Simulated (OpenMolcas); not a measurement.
# Rh⁵⁺ among point charges: CASSCF and CASPT2 levels and susceptibility, part 2 of 2

Aim: the splitting of the states of Rh⁵⁺ in the field of 6 point charges, its lowest levels with spin-orbit coupling and its magnetic susceptibility.

OpenMolcas 26.06; ANO-RCC-VDZP, DKH2, active space 4 electrons in 5 orbitals (4d), orbitals: per spin and parity. Surroundings: 6 point charges of -1.7 e arranged as a trigonal prism (D3h), 1.77 Å from the ion, with a polar angle of 47.6° against the regular 49.1°.

## 7. CASPT2: IPEA 0.25, imaginary shift 0.1 (closed shells correlated: 4s 4p)

a.inp reads:

```
>>> COPY JOB001 $Project.JobIph
&CASPT2
Multistate=5 1 2 3 4 5
NoMult
Frozen=14
IPEA=0.25
Imaginary=0.1
MaxIter=60
WThr=0.0 0.3 0.05
PrWF=0.5
NoMix
>>> COPY JOB002 $Project.JobIph
&CASPT2
Multistate=45 1 2 3 4 5 6 7 8 9 10 11 12 13 14 15 16 17 18 19 20 21 22
23 24 25 26 27 28 29 30 31 32 33 34 35 36 37 38 39 40 41 42 43 44 45
NoMult
Frozen=14
IPEA=0.25
Imaginary=0.1
MaxIter=60
WThr=0.0 0.3 0.05
PrWF=0.5
NoMix
>>> COPY JOB003 $Project.JobIph
&CASPT2
Multistate=50 1 2 3 4 5 6 7 8 9 10 11 12 13 14 15 16 17 18 19 20 21 22
23 24 25 26 27 28 29 30 31 32 33 34 35 36 37 38 39 40 41 42 43 44 45 46
47 48 49 50
NoMult
Frozen=14
IPEA=0.25
Imaginary=0.1
MaxIter=60
WThr=0.0 0.3 0.05
PrWF=0.5
NoMix
```

The program printed:

```text
Orbital specifications:
      -----------------------

      Symmetry species                           1
                                                 a
      Frozen orbitals                           14
      Inactive orbitals                          4
      Active orbitals                            5
      Secondary orbitals                        20
      Deleted orbitals                           0
      Number of basis functions                 43
Type of calculation                        SS-CASPT2
      Fock operator                              state-specific
      IPEA shift                                 0.25
      Real shift                                 0.00
      Imaginary shift                            0.10
      The input orbitals will be transformed to quasi-canonical
Reference energy:       -4789.9158079091
      E2 (Non-variational):      -0.2137880500
      Shift correction:          -0.0000812218
      E2 (Variational):          -0.2138692717
      Total energy:           -4790.1296771808
      Residual norm:              0.0000000700
      Reference weight:           0.96111
      Contributions to the CASPT2 correlation energy
      Active & Virtual Only:         -0.0290761447
      One Inactive Excited:          -0.1070316920
      Two Inactive Excited:          -0.0776802133
Reference energy:       -4789.9158079073
      E2 (Non-variational):      -0.2137888188
      Shift correction:          -0.0000812245
      E2 (Variational):          -0.2138700432
      Total energy:           -4790.1296779505
      Residual norm:              0.0000000697
      Reference weight:           0.96111
      Contributions to the CASPT2 correlation energy
      Active & Virtual Only:         -0.0290761373
      One Inactive Excited:          -0.1070325518
      Two Inactive Excited:          -0.0776801297
::    CASPT2 Root  1     Total energy:  -4790.12967718
::    CASPT2 Root  2     Total energy:  -4790.12967795
::    CASPT2 Root  3     Total energy:  -4790.11205931
::    CASPT2 Root  4     Total energy:  -4790.07937452
::    CASPT2 Root  5     Total energy:  -4790.08025658
Orbital specifications:
      -----------------------

      Symmetry species                           1
                                                 a
      Frozen orbitals                           14
      Inactive orbitals                          4
      Active orbitals                            5
      Secondary orbitals                        20
      Deleted orbitals                           0
      Number of basis functions                 43
Type of calculation                        SS-CASPT2
      Fock operator                              state-specific
      IPEA shift                                 0.25
      Real shift                                 0.00
      Imaginary shift                            0.10
      The input orbitals will be transformed to quasi-canonical
Reference energy:       -4789.8313154392
      E2 (Non-variational):      -0.2200360066
      Shift correction:          -0.0000889553
      E2 (Variational):          -0.2201249619
      Total energy:           -4790.0514404010
      Residual norm:              0.0000000612
      Reference weight:           0.95977
      Contributions to the CASPT2 correlation energy
      Active & Virtual Only:         -0.0309271119
      One Inactive Excited:          -0.1103580952
      Two Inactive Excited:          -0.0787507995
Reference energy:       -4789.8313154384
      E2 (Non-variational):      -0.2199921809
      Shift correction:          -0.0000885598
      E2 (Variational):          -0.2200807407
      Total energy:           -4790.0513961791
      Residual norm:              0.0000000579
      Reference weight:           0.95981
      Contributions to the CASPT2 correlation energy
      Active & Virtual Only:         -0.0308783346
      One Inactive Excited:          -0.1103630457
      Two Inactive Excited:          -0.0787508006
::    CASPT2 Root  1     Total energy:  -4790.05144040
::    CASPT2 Root  2     Total energy:  -4790.05139618
::    CASPT2 Root  3     Total energy:  -4790.04260627
::    CASPT2 Root  4     Total energy:  -4790.03868750
::    CASPT2 Root  5     Total energy:  -4790.03869196
::    CASPT2 Root  6     Total energy:  -4790.03619417
::    CASPT2 Root  7     Total energy:  -4790.03611717
::    CASPT2 Root  8     Total energy:  -4790.02906324
::    CASPT2 Root  9     Total energy:  -4790.02906318
::    CASPT2 Root 10     Total energy:  -4790.03235546
::    CASPT2 Root 11     Total energy:  -4790.03235849
::    CASPT2 Root 12     Total energy:  -4790.02423469
::    CASPT2 Root 13     Total energy:  -4790.02423431
::    CASPT2 Root 14     Total energy:  -4790.01412120
::    CASPT2 Root 15     Total energy:  -4790.01431664
::    CASPT2 Root 16     Total energy:  -4790.01453668
::    CASPT2 Root 17     Total energy:  -4790.01440977
::    CASPT2 Root 18     Total energy:  -4790.00419876
::    CASPT2 Root 19     Total energy:  -4790.00410089
::    CASPT2 Root 20     Total energy:  -4790.00687120
::    CASPT2 Root 21     Total energy:  -4789.99371098
::    CASPT2 Root 22     Total energy:  -4789.99059769
::    CASPT2 Root 23     Total energy:  -4789.97790156
::    CASPT2 Root 24     Total energy:  -4789.97792181
::    CASPT2 Root 25     Total energy:  -4789.97718986
::    CASPT2 Root 26     Total energy:  -4789.97711922
::    CASPT2 Root 27     Total energy:  -4789.97295483
::    CASPT2 Root 28     Total energy:  -4789.97297168
::    CASPT2 Root 29     Total energy:  -4789.97810884
::    CASPT2 Root 30     Total energy:  -4789.97811010
Orbital specifications:
      -----------------------

      Symmetry species                           1
                                                 a
      Frozen orbitals                           14
      Inactive orbitals                          4
      Active orbitals                            5
      Secondary orbitals                        20
      Deleted orbitals                           0
      Number of basis functions                 43
Type of calculation                        SS-CASPT2
      Fock operator                              state-specific
      IPEA shift                                 0.25
      Real shift                                 0.00
      Imaginary shift                            0.10
      The input orbitals will be transformed to quasi-canonical
Reference energy:       -4789.7847796068
      E2 (Non-variational):      -0.2183717311
      Shift correction:          -0.0000834925
      E2 (Variational):          -0.2184552236
      Total energy:           -4790.0032348304
      Residual norm:              0.0000005056
      Reference weight:           0.96044
      Contributions to the CASPT2 correlation energy
      Active & Virtual Only:         -0.0265759077
      One Inactive Excited:          -0.1171704695
      Two Inactive Excited:          -0.0746253539
Reference energy:       -4789.7847796067
      E2 (Non-variational):      -0.2181679567
      Shift correction:          -0.0000831910
      E2 (Variational):          -0.2182511476
      Total energy:           -4790.0030307544
      Residual norm:              0.0000005063
      Reference weight:           0.96052
      Contributions to the CASPT2 correlation energy
      Active & Virtual Only:         -0.0265797119
      One Inactive Excited:          -0.1169629080
      Two Inactive Excited:          -0.0746253368
::    CASPT2 Root  1     Total energy:  -4790.00323483
::    CASPT2 Root  2     Total energy:  -4790.00303075
::    CASPT2 Root  3     Total energy:  -4790.00731420
::    CASPT2 Root  4     Total energy:  -4789.99203436
::    CASPT2 Root  5     Total energy:  -4789.99203332
::    CASPT2 Root  6     Total energy:  -4789.98995873
::    CASPT2 Root  7     Total energy:  -4789.99006230
::    CASPT2 Root  8     Total energy:  -4789.98536554
::    CASPT2 Root  9     Total energy:  -4789.98531690
::    CASPT2 Root 10     Total energy:  -4789.99068137
::    CASPT2 Root 11     Total energy:  -4789.99067809
::    CASPT2 Root 12     Total energy:  -4789.97239688
::    CASPT2 Root 13     Total energy:  -4789.97270732
::    CASPT2 Root 14     Total energy:  -4789.96124197
::    CASPT2 Root 15     Total energy:  -4789.96124075
::    CASPT2 Root 16     Total energy:  -4789.96923761
::    CASPT2 Root 17     Total energy:  -4789.96910150
::    CASPT2 Root 18     Total energy:  -4789.95655038
::    CASPT2 Root 19     Total energy:  -4789.95713731
::    CASPT2 Root 20     Total energy:  -4789.95726958
::    CASPT2 Root 21     Total energy:  -4789.95204883
::    CASPT2 Root 22     Total energy:  -4789.95195220
::    CASPT2 Root 23     Total energy:  -4789.94791360
::    CASPT2 Root 24     Total energy:  -4789.94788250
::    CASPT2 Root 25     Total energy:  -4789.95543647
::    CASPT2 Root 26     Total energy:  -4789.94065825
::    CASPT2 Root 27     Total energy:  -4789.94065674
::    CASPT2 Root 28     Total energy:  -4789.91129404
::    CASPT2 Root 29     Total energy:  -4789.91125482
::    CASPT2 Root 30     Total energy:  -4789.90492053
```

Time for this run: 7.5 s (1 thread of Intel Xeon Platinum 8488C (Sapphire Rapids), shared host).

SS-CASPT2: lowest energy less the reference's lowest, -0.2139 hartree; reference weights 0.950 to 0.961.

Spin-free states, with their symmetry labels:

| state | degeneracy | E (cm-1) | free-ion L (%) |
| --- | --- | --- | --- |
| 5E | 2 | 0 | D (100) |
| 5A1 | 1 | 3867 | D (100) |
| 5E | 2 | 10943 | D (100) |
| 3E | 2 | 17176 | G (42) |
| 3A2 | 1 | 19110 | H (56) |
| 3E | 2 | 19970 | H (100) |
| 3A1 | 1 | 20517 | H (52) |
| 3A2 | 1 | 20534 | H (52) |
| 3E | 2 | 21359 | F (51) |
| 3E | 2 | 22082 | H (75) |
| 3E | 2 | 23142 | P (52) |
| 3A2 | 1 | 25271 | F (86) |
| 3A1 | 1 | 25298 | F (86) |
| 3E | 2 | 25340 | H (83) |
| 1A1 | 1 | 26856 | G (85) |
| 3A2 | 1 | 26953 | P (57) |
| 3E | 2 | 27550 | F (51) |
| 1E | 2 | 27773 | I (71) |
| 3A1 | 1 | 29841 | G (87) |
| 1E | 2 | 30209 | I (100) |
| 1E | 2 | 30506 | G (92) |
| 3A2 | 1 | 30525 | H (42) |
| 1E | 2 | 30653 | I (41) |
| 1A2 | 1 | 31673 | I (81) |

With spin-orbit coupling:

| E (cm-1) | Degeneracy | Label | 2S+1 | g |
| --- | --- | --- | --- | --- |
| 0 | 1 | A1 | 5 |  |
| 180 | 2 | E | 5 | 0.00 0.00 5.07 |
| 990 | 1 | A2 | 5 |  |
| 1130 | 2 | E | 5 | 0.00 0.00 2.96 |
| 1530 | 2 | E | 5 | 0.00 0.00 6.10 |
| 2300 | 2 |  | 5 | 0.00 0.00 9.96 |
| 5580 | 2 | E | 5 | 0.00 0.00 7.83 |
| 5830 | 2 | E | 5 | 0.00 0.00 3.92 |
| 5900 | 1 | A1 | 5 |  |
| 10520 | 1 | A1 | 5 |  |
| 10560 | 1 | A2 | 5 |  |
| 11650 | 2 | E | 5 | 0.00 0.00 0.05 |
| 12510 | 2 | E | 5 | 0.00 0.00 4.00 |
| 13210 | 1 | A1 | 5 |  |
| 13210 | 1 | A2 | 5 |  |
| 13730 | 2 | E | 5 | 0.00 0.00 11.87 |
| 16820 | 1 | A2 | 3 |  |
| 16820 | 1 | A1 | 3 |  |
| 17540 | 2 | E | 3 | 0.00 0.00 4.14 |
| 18560 | 1 | A1 | 3 |  |
| 19560 | 2 | E | 3 | 0.00 0.00 0.46 |
| 19810 | 2 | E | 3 | 0.00 0.00 6.81 |
| 20560 | 2 | E | 3 | 0.00 0.00 3.71 |
| 21330 | 2 | E | 3 | 0.00 0.00 9.21 |

Powder χT (cm³ K/mol): 0.02 at 2 K, 0.05 at 5 K, 0.10 at 10 K, 0.19 at 20 K, 0.48 at 50 K, 0.88 at 100 K, 1.10 at 150 K, 1.21 at 200 K, 1.28 at 250 K, 1.34 at 300 K.

## 8. The methods side by side

A. CASSCF
B. SS-CASPT2, IPEA 0.25, imaginary shift 0.1 (closed shells correlated: 4s 4p)

| method | ground state | first state of that spin (cm-1) | first gap with spin-orbit (cm-1) | χT at 300 K |
| --- | --- | --- | --- | --- |
| A | 5E | 5A1 3701 | 156.9 | 1.35 |
| B | 5E | 5A1 3867 | 179.3 | 1.34 |

## 9. Outcome

This closing draws on all 2 parts.

```
                                            quantity                                                                        value
                                              method  SS-CASPT2, IPEA 0.25, imaginary shift 0.1 (closed shells correlated: 4s 4p)
                              spin-free ground state                                               5E, 2-fold in its orbital part
first state of the same spin within the active space                                                             5A1 at 3870 cm⁻¹
                                        lowest level                                                                    1-fold A1
                                          next level                                                                   179.3 cm⁻¹
                                         χT at 300 K                                                               1.34 cm³ K/mol
                           effective moment at 300 K                                                                      3.27 μB
```

Cost by method:

| method | time of its own steps | time with the reference |
| --- | --- | --- |
| A. CASSCF | 26 s | 26 s |
| B. SS-CASPT2, IPEA 0.25, imaginary shift 0.1, +4s 4p | 7.5 s | 33 s |

Times are of one thread on a shared host.

What this shows: The spin-free ground state (5E) comes to 100 % from free-ion D terms and keeps the highest spin of the shell. χT at 300 K is 1.34, against 3.01 cm³ K/mol for the spin alone, so spin-orbit coupling lowers it. An active space of the d shell alone favours high spin; real ions in strong fields can be low spin. CASPT2 does not keep the components of a term degenerate, and the means are used. The field of point charges can differ much from that of real complexes. With metal d orbitals alone active, the gaps between spin states are rough; where two lie within a few thousand cm-1, their order is open. Point charges carry no covalency, so the field is a model and not that of real ligands.
